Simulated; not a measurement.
**C₂H₄FSi₂ radical: a few steps of dynamics**

What does C₂H₄FSi₂ radical do in its first 15 fs with a Langevin thermostat, with the temperature set to 1000 K?

Computed with an electronic-structure code, Gaussian basis. Level: r2SCAN/6-31G*.

### 1 Structure used throughout

The structure was relaxed beforehand with PBE0-D4 in a triple-zeta def2 set.

SMILES `F[SiH2]C#C[SiH2]`, 9 atoms, charge 0, spin multiplicity 2.

Atoms are counted from 1 here; the program's logs count them from 0.

Bond lengths: F1–Si2 1.596 Å, Si2–C3 1.817 Å, Si2–H6 1.479 Å, Si2–H7 1.479 Å, C3–C4 1.219 Å, C4–Si5 1.803 Å, Si5–H8 1.482 Å, Si5–H9 1.482 Å. Angles: F1–Si2–C3 109.4°, F1–Si2–H6 108.2°, F1–Si2–H7 108.2°, C3–Si2–H6 109.6°, C3–Si2–H7 109.6°, H6–Si2–H7 111.9°, Si2–C3–C4 177.6°, C3–C4–Si5 174.5°, C4–Si5–H8 111.7°, C4–Si5–H9 111.7°, H8–Si5–H9 113.2°.

Coordinates:

```xyz
9
charge 0, multiplicity 2
F     0.3323    0.9406   -2.9246
Si    0.3488    1.5110   -1.4345
C     0.0505    0.1518   -0.2659
C    -0.1458   -0.7262    0.5574
Si   -0.4495   -2.1349    1.6402
H    -0.7298    2.5150   -1.3130
H     1.6812    2.0997   -1.1808
H    -1.7162   -1.9832    2.3948
H     0.7170   -2.4201    2.5092
```

### 2 Dynamics

File in.yaml:

```yaml
crystal:
  periodic: [false, false, false]
  atoms:
    - {symbol: F, position_ang: [0.332261, 0.940578, -2.924614]}
    - {symbol: Si, position_ang: [0.348800, 1.510991, -1.434473]}
    - {symbol: C, position_ang: [0.050485, 0.151785, -0.265885]}
    - {symbol: C, position_ang: [-0.145768, -0.726206, 0.557374]}
    - {symbol: Si, position_ang: [-0.449461, -2.134907, 1.640193]}
    - {symbol: H, position_ang: [-0.729798, 2.514986, -1.312954]}
    - {symbol: H, position_ang: [1.681165, 2.099747, -1.180806]}
    - {symbol: H, position_ang: [-1.716180, -1.983211, 2.394811]}
    - {symbol: H, position_ang: [0.716997, -2.420061, 2.509154]}
basis:
  gaussian: {orbitals: "6-31G*"}
magnetization: {spin_polarized: false, initial_magnetization: 1}
hamiltonian: {xc: {name: r2SCAN}}
md: {timestep: 0.5 fs, n_steps: 30, ensemble: nvt_langevin, temperature: 1000, initial_velocities: maxwell_boltzmann, friction: 0.01, seed: 355}
```

Launch:

```sh
dft run in.yaml --threads 4 --pin off --events-out ev --progress --plain --max-ram 10444MiB
```

Standard output, shortened:

```text
Functional definition: r2SCAN
  name "r2SCAN"
  cite "Furness, Kaplan, Ning, Perdew & Sun, J. Phys. Chem. Lett. 11, 8208 (2020) doi:10.1021/acs.jpclett.0c02405"
  cite "Furness, Kaplan, Ning, Perdew & Sun, J. Phys. Chem. Lett. 11, 9248 (2020) doi:10.1021/acs.jpclett.0c03077"
  parent r2scan
[...]
1034 factors; their error is unknown
[...]
mean field -20605.02880755 eV, -757.2208420874 hartree, gradient 5.6e-5 eV, S^2 0.750000; 1 other end points of the search recorded, 0 dependent functions left out
[...]
reference -20605.02882364 eV, -757.2208426788 hartree; 27, 26 occupied and 64, 65 virtual orbitals, 1034 factors
md step     0: t =     0.00 fs  T =   888.9 K  F+E_penalty+E_count = -20605.02880755 eV  E_kin = 1.034080 eV  (49 SCF iters)
[...]
md step     7: t =     3.50 fs  T =   548.3 K  F+E_penalty+E_count = -20604.67568675 eV  E_kin = 0.637858 eV  (34 SCF iters)
[...]
md step    14: t =     7.00 fs  T =   525.4 K  F+E_penalty+E_count = -20604.65733721 eV  E_kin = 0.611266 eV  (35 SCF iters)
[...]
md step    21: t =    10.50 fs  T =   270.6 K  F+E_penalty+E_count = -20604.41182708 eV  E_kin = 0.314851 eV  (37 SCF iters)
[...]
md step    28: t =    14.00 fs  T =   529.8 K  F+E_penalty+E_count = -20604.65680188 eV  E_kin = 0.616335 eV  (37 SCF iters)
[...]
md step    29: t =    14.50 fs  T =   569.3 K  F+E_penalty+E_count = -20604.67309873 eV  E_kin = 0.662303 eV  (37 SCF iters)
[...]
md step    30: t =    15.00 fs  T =   641.8 K  F+E_penalty+E_count = -20604.67333579 eV  E_kin = 0.746668 eV  (40 SCF iters)
Total energy: -20604.67335196 eV, -757.2077793352 hartree
Atom 0 at     0.312762     0.930042    -2.935831 Å, force    -0.790817     0.092133     0.001448 eV/Å
Atom 1 at     0.334543     1.515647    -1.429061 Å, force     0.802598     0.006623    -0.675016 eV/Å
Atom 2 at    -0.045467     0.215306    -0.237681 Å, force    -0.016234     0.057334     0.048433 eV/Å
Atom 3 at    -0.034900    -0.732544     0.556217 Å, force    -0.308585     0.890696    -0.422593 eV/Å
Atom 4 at    -0.421645    -2.074295     1.592931 Å, force    -0.094162    -1.553688     0.791483 eV/Å
Atom 5 at    -0.399151     2.809662    -1.275808 Å, force    -0.228226    -0.434847    -0.031355 eV/Å
Atom 6 at     1.768223     1.747182    -1.323241 Å, force     0.569115     0.377227     0.519883 eV/Å
Atom 7 at    -1.727106    -2.126517     2.338528 Å, force     0.463042     0.192510    -0.172371 eV/Å
Atom 8 at     0.712328    -2.919528     2.111359 Å, force    -0.396730     0.372013    -0.059912 eV/Å
Dipole moment:    -0.136727    -0.015237     0.392553 e Å
```

It took 28 s on 4 threads of AMD EPYC 9R45, shared host.

### 3 The trajectory

Every 2 steps, with energies from the start:

| time (fs) | T (K) | potential (meV) | Si5–H9 (Å) |
| --- | --- | --- | --- |
| 0.0 | 889 | 0.0 | 1.482 |
| 1.0 | 777 | 63.9 | 1.531 |
| 2.0 | 687 | 185.2 | 1.569 |
| 3.0 | 605 | 308.1 | 1.597 |
| 4.0 | 471 | 379.8 | 1.611 |
| 5.0 | 478 | 389.0 | 1.605 |
| 6.0 | 487 | 373.5 | 1.577 |
| 7.0 | 525 | 371.5 | 1.537 |
| 8.0 | 504 | 410.4 | 1.486 |
| 9.0 | 369 | 493.4 | 1.436 |
| 10.0 | 297 | 585.9 | 1.401 |
| 11.0 | 280 | 622.8 | 1.387 |
| 12.0 | 362 | 558.6 | 1.398 |
| 13.0 | 474 | 449.7 | 1.429 |
| 14.0 | 530 | 372.0 | 1.467 |
| 15.0 | 642 | 355.5 | 1.506 |

Positions (Å) and forces (eV/Å) at 15.0 fs:

```xyz
9

F     0.313    0.930   -2.936   -0.791    0.092    0.001
Si    0.335    1.516   -1.429    0.803    0.007   -0.675
C    -0.045    0.215   -0.238   -0.016    0.057    0.048
C    -0.035   -0.733    0.556   -0.309    0.891   -0.423
Si   -0.422   -2.074    1.593   -0.094   -1.554    0.791
H    -0.399    2.810   -1.276   -0.228   -0.435   -0.031
H     1.768    1.747   -1.323    0.569    0.377    0.520
H    -1.727   -2.127    2.339    0.463    0.193   -0.172
H     0.712   -2.920    2.111   -0.397    0.372   -0.060
```

### 4 Summary of results

```
                         quantity                          value
                           length             30 steps of 0.5 fs
temperature, first and last frame                     889, 642 K
         temperature, second half  mean 426 K, from 271 to 642 K
           swing of the potential                        623 meV
                  range of Si5–H9               1.387 to 1.611 Å
```

The temperature starts at 889 K and ranges from 271 to 889 K; in so small a system it swings widely. The first value differs from the one set because the log counts other degrees of freedom than the draw of velocities did. Si5–H9 swings most, by 0.22 Å; no bond breaks. A run of 15 fs gives no averages.
